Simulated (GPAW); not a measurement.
Write an ASE script for GPAW 26.7.0 that does the following.

```
Task                : band structure
Functional          : revPBE
Potentials or basis : the program's PAW data sets (release 1.2.1) made for this functional
Cutoff              : 600 eV
Basis               : pw
k mesh              : 11 × 11 × 7
Occupations         : fermi-dirac, width 0.05 eV
Spin                : collinear spin, antiferromagnetic start
Starting moments    : [2.0, -1.0] μB
Maxiter             : 150
Band path           : GMKGALHA,LM,KH
Band points         : 100
```

The structure of CoOs lies in POSCAR:

```
CoOs
1.0
    2.6712738700      0.0000000000      0.0000000000
   -1.3356369400      2.3133910400      0.0000000000
    0.0000000000      0.0000000000      4.1165570000
Co Os
1 1
Direct
    0.6932458900      0.3351477300      0.5073061600
    0.3067541100      0.6648522700      0.9926938400
```

The cell comes from a database or a generator and needn't be the stable form of this composition.

The cell isn't the ideal one: atom 2 moved 0.15 Å.

One way to write it, as run:

run.py

```python
from ase.dft.bandgap import bandgap
from ase.io import read, write
from ase.units import Bohr, GPa
from gpaw import GPAW, PW
from gpaw.elf import elf_from_dft_calculation

atoms = read('POSCAR')
atoms.set_initial_magnetic_moments([2.0, -1.0])

calc = GPAW(mode=PW(600),
            xc='revPBE',
            kpts={'size': (11, 11, 7), 'gamma': True},
            occupations={'name': 'fermi-dirac', 'width': 0.05},
            nbands=24,
            convergence={'density': 1e-05, 'energy': 1e-05},
            maxiter=150,
            txt='gpaw.txt')
atoms.calc = calc
energy = atoms.get_potential_energy()
forces = atoms.get_forces()
stress = atoms.get_stress()
calc.write('gs.gpw')
write('result.traj', atoms)
print(f'Energy: {energy:.6f} eV')
print('Forces (eV/A):')
print(forces.round(4))
print('Stress (GPa):', (stress / GPa).round(3))
print('Moments:', calc.get_magnetic_moments().round(3))
print('Fermi level:', round(calc.get_fermi_level(), 4), 'eV')
print(f'Gap: {bandgap(calc)[0]:.4f} eV, direct: {bandgap(calc, direct=True)[0]:.4f} eV')

# fields on the real-space grid
write('density.cube', atoms, data=calc.get_pseudo_density() * Bohr**3)
write('potential.cube', atoms, data=calc.get_electrostatic_potential())
write('spin.cube', atoms, data=(calc.get_pseudo_density(spin=0) - calc.get_pseudo_density(spin=1)) * Bohr**3)
write('elf.cube', atoms, data=elf_from_dft_calculation(calc).data)

path = atoms.cell.bandpath('GMKGALHA,LM,KH', npoints=100, eps=1e-4)
bs_calc = calc.fixed_density(kpts=path, symmetry='off', nbands=35,
                             convergence={'bands': 'CBM+6.0', 'eigenstates': 1e-6}, txt='bands.txt')
bs = bs_calc.band_structure()
bs.write('bs.json')
print(f'Gap on the path: {bandgap(bs_calc)[0]:.4f} eV')
```

Potentials or basis: the program's PAW data sets (release 1.2.1) made for this functional, pw.

Run with:

```console
$ OMP_NUM_THREADS=1 python run.py
```

Results of the run:

| Item | Value |
| --- | --- |
| Pressure | 1.9 GPa |
| Largest force | 0.988 eV/Å |
| Band gap along the path | none (metal or under the smearing width) |
| Net moment | 0.87 μB per cell |
| Site moments | Co +0.90; Os -0.00 μB |

Caveat: spin-orbit coupling is left out, which moves the levels of the heavy elements.

It took 6 min on 1 thread of Intel(R) Xeon(R) Platinum 8488C (Sapphire Rapids), on a shared host, peak memory 0.66 GiB.
